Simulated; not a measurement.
# FH₃Se₃Si: single points with varied inputs

How do the results and run time of FH₃Se₃Si respond when the settings are drawn wide?

The runs use an electronic-structure code, Gaussian basis; the settings change from run to run.

**1. The relaxed structure**

An earlier PBE0-D4 in a triple-zeta def2 set relaxation fixed the geometry.

SMILES `F[Si]([SeH])([SeH])[SeH]`, 8 atoms, charge 0, spin multiplicity 1.

Atoms are counted from 1 here; the program's logs count them from 0.

Bond lengths: F1–Si2 1.596 Å, Si2–Se3 2.267 Å, Si2–Se4 2.268 Å, Si2–Se5 2.257 Å, Se3–H6 1.469 Å, Se4–H7 1.468 Å, Se5–H8 1.471 Å. Angles: F1–Si2–Se3 103.2°, F1–Si2–Se4 103.4°, F1–Si2–Se5 113.1°, Se3–Si2–Se4 117.9°, Se3–Si2–Se5 107.0°, Se4–Si2–Se5 112.0°, Si2–Se3–H6 91.4°, Si2–Se4–H7 91.4°, Si2–Se5–H8 93.1°.

**2. PBE-QIDH/pcseg-2**

Options: atoms shaken by 0.15 Å, high accuracy.

in.yaml

```yaml
crystal:
  periodic: [false, false, false]
  atoms:
    - {symbol: F, position_ang: [1.285594, -2.013932, -0.355665]}
    - {symbol: Si, position_ang: [0.464727, -0.262356, -0.214034]}
    - {symbol: Se, position_ang: [1.705603, 0.405982, 1.892862]}
    - {symbol: Se, position_ang: [0.473188, 0.819395, -1.980097]}
    - {symbol: Se, position_ang: [-1.478961, -0.795370, 0.532533]}
    - {symbol: H, position_ang: [0.626993, 1.562798, 1.593739]}
    - {symbol: H, position_ang: [-0.670788, 1.840636, -1.658618]}
    - {symbol: H, position_ang: [-2.226695, -1.425448, -0.866302]}
basis:
  gaussian: {orbitals: pcseg-2}
hamiltonian: {xc: {name: PBE-QIDH}}
accuracy: high
output: {forces: true}
```

Run with:

```bash
$ dft run in.yaml --threads 4 --pin off --events-out ev --progress --plain --max-ram 11315MiB
```

Log, shortened:

```text
Functional definition: PBE-QIDH
  name "PBE-QIDH"
  cite "Brémond, Sancho-García, Pérez-Jiménez & Adamo, J. Chem. Phys. 141, 031101 (2014) doi:10.1063/1.4890314"
  cite "Perdew, Burke & Ernzerhof, Phys. Rev. Lett. 77, 3865 (1996) doi:10.1103/PhysRevLett.77.3865"
[...]
3961 factors; integrals over basis functions are off by at most 2.7e-8 eV
[...]
mean field -206627.26801308 eV, -7593.4120424882 hartree, gradient 4.9e-8 eV, S^2 0.000000; 0 other end points of the search recorded, 0 dependent functions left out
33 core orbitals not correlated: weight in the atoms' cores, before any rotation towards them, 1.000 or more for the frozen orbitals, at most 0.000 for the correlated occupied ones
reference -206627.26801430 eV, -7593.4120425331 hartree; 31, 31 occupied and 171, 171 virtual orbitals, 3961 factors
second order -31.80243955 eV of doubles, -0.00000000 eV of singles
[...]
Total energy: -206637.86882749 eV, -7593.8016152321 hartree
Atom 0 at     1.285594    -2.013932    -0.355665 Å, force    -1.614940     4.401956    -0.339483 eV/Å
Atom 1 at     0.464727    -0.262356    -0.214034 Å, force     3.571246    -5.707272     4.443981 eV/Å
Atom 2 at     1.705603     0.405982     1.892862 Å, force    -3.060861     1.268710    -2.864893 eV/Å
Atom 3 at     0.473188     0.819395    -1.980097 Å, force    -0.636461     2.921721    -2.996814 eV/Å
Atom 4 at    -1.478961    -0.795370     0.532533 Å, force    -2.993968    -1.351176    -1.485773 eV/Å
Atom 5 at     0.626993     1.562798     1.593739 Å, force     1.691085    -1.332941     0.849007 eV/Å
Atom 6 at    -0.670788     1.840636    -1.658618 Å, force     1.385803    -1.542994    -0.052146 eV/Å
Atom 7 at    -2.226695    -1.425448    -0.866302 Å, force     1.658095     1.341996     2.446121 eV/Å
Dipole moment:    -0.549723     0.710330    -0.387959 e Å
```

Run time: 58 s. Hardware: 4 threads of Intel Xeon Platinum 8375C at 2.90GHz, shared host; peak memory 2 GiB.

Largest force 8.067 eV/Å, dipole 4.70 D.

**3. B97M-V/cc-pVTZ**

This run has coordinates scaled by 1.25, high accuracy.

in.yaml

```yaml
crystal:
  periodic: [false, false, false]
  atoms:
    - {symbol: F, position_ang: [1.670887, -2.181775, -0.445048]}
    - {symbol: Si, position_ang: [0.584314, -0.571872, 0.008073]}
    - {symbol: Se, position_ang: [1.971997, 0.545641, 2.211342]}
    - {symbol: Se, position_ang: [0.541094, 0.896759, -2.416832]}
    - {symbol: Se, position_ang: [-2.014609, -1.208030, 0.903788]}
    - {symbol: H, position_ang: [0.822646, 1.976388, 2.268657]}
    - {symbol: H, position_ang: [-0.819448, 1.962189, -1.798570]}
    - {symbol: H, position_ang: [-2.641506, -1.490800, -0.801160]}
basis:
  gaussian: {orbitals: cc-pVTZ}
hamiltonian: {xc: {name: B97M-V}}
accuracy: high
output: {forces: true}
```

The command is unchanged.

Log, shortened:

```text
Functional definition: B97M-V
  name "B97M-V"
  cite "Mardirossian & Head-Gordon, J. Chem. Phys. 142, 074111 (2015) doi:10.1063/1.4907719"
  cite "Becke, J. Chem. Phys. 107, 8554 (1997) doi:10.1063/1.475007"
  cite "Vydrov & Van Voorhis, J. Chem. Phys. 133, 244103 (2010) doi:10.1063/1.3521275"
  # Of w^i u^j: cxij and so on, Table III.
[...]
  gx(w, u) = cx00 + cx01*u + cx02*u^2 + (cx10 + cx11*u)*w
  gss(w, u) = css00 + css02*u^2 + css10*w + (css32*w^3 + css42*w^4)*u^2
  gos(w, u) = cos00 + cos01*u + cos03*u^3 + cos10*w + cos32*w^3*u^2
[...]
      + integral(e_c_pw_mod_opposite_spin*gos(b97_w_opposite, b97_u_opposite)) + vv10(b, c)
3782 factors; integrals over basis functions are off by at most 1.4e-8 eV
[...]
mean field -206655.58702893 eV, -7594.4527471251 hartree, gradient 1.9e-8 eV, S^2 0.000000; 2 other end points of the search recorded, 0 dependent functions left out
[...]
reference -206655.58703518 eV, -7594.4527473551 hartree; 64, 64 occupied and 171, 171 virtual orbitals, 3782 factors
Total energy: -206655.58703518 eV, -7594.4527473551 hartree
Atom 0 at     1.670887    -2.181775    -0.445048 Å, force    -2.627173     3.860229     1.090911 eV/Å
Atom 1 at     0.584314    -0.571872     0.008073 Å, force     1.447923    -2.062014    -0.493130 eV/Å
Atom 2 at     1.971997     0.545641     2.211342 Å, force    -3.221243     1.650351    -1.744563 eV/Å
Atom 3 at     0.541094     0.896759    -2.416832 Å, force    -2.422257     0.699519     3.116030 eV/Å
Atom 4 at    -2.014609    -1.208030     0.903788 Å, force     1.016148    -0.024260    -3.851331 eV/Å
Atom 5 at     0.822646     1.976388     2.268657 Å, force     2.079743    -2.661583    -0.157231 eV/Å
Atom 6 at    -0.819448     1.962189    -1.798570 Å, force     2.507194    -1.998720    -1.076385 eV/Å
Atom 7 at    -2.641506    -1.490800    -0.801160 Å, force     1.219664     0.536478     3.115699 eV/Å
Dipole moment:    -0.363630     0.457559     0.053816 e Å
```

Wall time 45 s (4 threads of Intel Xeon Platinum 8375C at 2.90GHz, shared host); peak memory 1.6 GiB.

Largest force 4.795 eV/Å, dipole 2.82 D.

**4. wB97X/aug-pcseg-2**

Set apart from the defaults: charge -1, multiplicity 2, atoms shaken by 0.08 Å, a point charge of -1.00 e beside it.

in.yaml

```yaml
crystal:
  periodic: [false, false, false]
  atoms:
    - {symbol: F, position_ang: [1.277042, -1.755460, -0.373822]}
    - {symbol: Si, position_ang: [0.539867, -0.406034, -0.142701]}
    - {symbol: Se, position_ang: [1.574298, 0.557940, 1.862328]}
    - {symbol: Se, position_ang: [0.354857, 0.694111, -1.851594]}
    - {symbol: Se, position_ang: [-1.447543, -0.962002, 0.811149]}
    - {symbol: H, position_ang: [0.710065, 1.632897, 1.957546]}
    - {symbol: H, position_ang: [-0.598766, 1.503605, -1.425687]}
    - {symbol: H, position_ang: [-2.041535, -1.048779, -0.649975]}
basis:
  gaussian: {orbitals: aug-pcseg-2, point_charges: [{charge: -1.00, position_ang: [5.082, -0.256, 0.134]}]}
total_charge: -1
magnetization: {spin_polarized: true, initial_magnetization: 1}
hamiltonian: {xc: {name: wB97X}}
```

Launched as before.

Log, shortened:

```text
Functional definition: wB97X
  name "wB97X"
  cite "Chai & Head-Gordon, J. Chem. Phys. 128, 084106 (2008) doi:10.1063/1.2834918"
  cite "Becke, J. Chem. Phys. 107, 8554 (1997) doi:10.1063/1.475007"
[...]
  # The coefficients of nought are those of the uniform gas.
[...]
      + exact_x_lr(omega)
[...]
      + integral(e_c_pw_opposite_spin*poly(b97_u_opposite, 1, cos1, cos2, cos3, cos4))
2079 factors; their error is unknown
595 factors; integrals over basis functions are off by at most 2.5e-5 eV
[...]
mean field -206700.35551722 eV, -7596.0979587246 hartree, gradient 1.1e-5 eV, S^2 0.750858; 6 other end points of the search recorded, 0 dependent functions left out
reference -206700.35551402 eV, -7596.0979586070 hartree; 65, 64 occupied and 277, 278 virtual orbitals, 2079 factors
Total energy: -206700.35551402 eV, -7596.0979586070 hartree
```

It took 2.9 min on 4 threads of Intel Xeon Platinum 8375C at 2.90GHz, shared host; peak memory 4.8 GiB.

⟨S²⟩ 0.751.

**5. wB97X-V/pcseg-2**

Options: atoms shaken by 0.15 Å.

in.yaml

```yaml
crystal:
  periodic: [false, false, false]
  atoms:
    - {symbol: F, position_ang: [1.590568, -1.929002, -0.425425]}
    - {symbol: Si, position_ang: [0.479616, -0.459111, -0.182750]}
    - {symbol: Se, position_ang: [1.502907, 0.427100, 1.842143]}
    - {symbol: Se, position_ang: [0.400780, 0.585999, -2.142321]}
    - {symbol: Se, position_ang: [-1.566889, -0.995642, 0.633483]}
    - {symbol: H, position_ang: [0.630579, 1.465289, 1.651002]}
    - {symbol: H, position_ang: [-0.807385, 1.536600, -1.442920]}
    - {symbol: H, position_ang: [-2.101749, -1.032036, -0.663823]}
basis:
  gaussian: {orbitals: pcseg-2}
hamiltonian: {xc: {name: wB97X-V}}
output: {forces: true}
```

Launched as before.

Log, shortened:

```text
Functional definition: wB97X-V
  name "wB97X-V"
  cite "Mardirossian & Head-Gordon, Phys. Chem. Chem. Phys. 16, 9904 (2014) doi:10.1039/C3CP54374A"
  cite "Becke, J. Chem. Phys. 107, 8554 (1997) doi:10.1063/1.475007"
  cite "Vydrov & Van Voorhis, J. Chem. Phys. 133, 244103 (2010) doi:10.1063/1.3521275"
[...]
      + integral(e_c_pw_opposite_spin*poly(b97_u_opposite, cos0, cos1)) + vv10(b, c)
1724 factors; their error is unknown
289 factors; integrals over basis functions are off by at most 4.0e-5 eV
[...]
mean field -206679.86817518 eV, -7595.3450627916 hartree, gradient 1.0e-5 eV, S^2 0.000000; 0 other end points of the search recorded, 0 dependent functions left out
[...]
reference -206679.86817304 eV, -7595.3450627129 hartree; 64, 64 occupied and 171, 171 virtual orbitals, 1724 factors
Total energy: -206679.86817304 eV, -7595.3450627129 hartree
Atom 0 at     1.590568    -1.929002    -0.425425 Å, force    -2.684189     3.421535     0.304053 eV/Å
Atom 1 at     0.479616    -0.459111    -0.182750 Å, force     3.023799    -3.278940     1.911604 eV/Å
Atom 2 at     1.502907     0.427100     1.842143 Å, force     1.029121    -2.536300    -1.521585 eV/Å
Atom 3 at     0.400780     0.585999    -2.142321 Å, force    -2.009593     1.809410     1.116478 eV/Å
Atom 4 at    -1.566889    -0.995642     0.633483 Å, force     0.988420     0.113356     1.060094 eV/Å
Atom 5 at     0.630579     1.465289     1.651002 Å, force    -1.699562     2.270069    -0.066887 eV/Å
Atom 6 at    -0.807385     1.536600    -1.442920 Å, force     2.141535    -1.649889    -1.318148 eV/Å
Atom 7 at    -2.101749    -1.032036    -0.663823 Å, force    -0.789530    -0.149242    -1.485608 eV/Å
Dipole moment:    -0.567405     0.550078    -0.251390 e Å
```

It took 11 s on 4 threads of Intel Xeon Platinum 8375C at 2.90GHz, shared host; peak memory 1.3 GiB.

Largest force 4.853 eV/Å, dipole 3.98 D.

**6. r2SCAN/def2-TZVPD**

This run has atoms shaken by 0.15 Å, D3(BJ) with three-body dispersion.

in.yaml

```yaml
crystal:
  periodic: [false, false, false]
  atoms:
    - {symbol: F, position_ang: [1.347697, -1.935188, -0.101796]}
    - {symbol: Si, position_ang: [0.392024, -0.074372, 0.273801]}
    - {symbol: Se, position_ang: [1.335140, 0.552727, 1.765756]}
    - {symbol: Se, position_ang: [0.208551, 0.936151, -1.821921]}
    - {symbol: Se, position_ang: [-1.285714, -1.027094, 0.561503]}
    - {symbol: H, position_ang: [0.845405, 1.864542, 1.774533]}
    - {symbol: H, position_ang: [-0.860307, 1.696977, -1.271270]}
    - {symbol: H, position_ang: [-1.975007, -1.300281, -0.829438]}
basis:
  gaussian: {orbitals: def2-TZVPD}
hamiltonian: {xc: {name: r2SCAN}, dispersion: d3bjatm}
output: {forces: true}
```

The command is unchanged.

Log, shortened:

```text
Functional definition: r2SCAN
  name "r2SCAN"
  cite "Furness, Kaplan, Ning, Perdew & Sun, J. Phys. Chem. Lett. 11, 8208 (2020) doi:10.1021/acs.jpclett.0c02405"
  cite "Furness, Kaplan, Ning, Perdew & Sun, J. Phys. Chem. Lett. 11, 9248 (2020) doi:10.1021/acs.jpclett.0c03077"
  parent r2scan
[...]
1894 factors; their error is unknown
[...]
mean field -206690.45460211 eV, -7595.7341068056 hartree, gradient 3.1e-5 eV, S^2 0.000000; 0 other end points of the search recorded, 0 dependent functions left out
[...]
reference -206690.45462859 eV, -7595.7341077788 hartree; 64, 64 occupied and 217, 217 virtual orbitals, 1894 factors
Total energy: -206690.54399115 eV, -7595.7373917921 hartree
Atom 0 at     1.347697    -1.935188    -0.101796 Å, force    -0.723710     3.431805     0.548884 eV/Å
Atom 1 at     0.392024    -0.074372     0.273801 Å, force     1.253347    -3.884974   -12.251703 eV/Å
Atom 2 at     1.335140     0.552727     1.765756 Å, force     6.689830     1.978066     9.208377 eV/Å
Atom 3 at     0.208551     0.936151    -1.821921 Å, force     1.411195    -0.511857     0.022629 eV/Å
Atom 4 at    -1.285714    -1.027094     0.561503 Å, force    -8.256165    -3.804940     0.790297 eV/Å
Atom 5 at     0.845405     1.864542     1.774533 Å, force    -0.672477     1.680594    -0.107446 eV/Å
Atom 6 at    -0.860307     1.696977    -1.271270 Å, force    -0.905588     0.624394     0.346566 eV/Å
Atom 7 at    -1.975007    -1.300281    -0.829438 Å, force     1.203567     0.486912     1.442397 eV/Å
Dipole moment:    -0.440295     0.846288     0.340205 e Å
```

Run time: 6 s. Hardware: 4 threads of Intel Xeon Platinum 8375C at 2.90GHz, shared host; peak memory 0.64 GiB.

Largest force 12.914 eV/Å, dipole 4.86 D.

(Continued in part 2 of 2.)
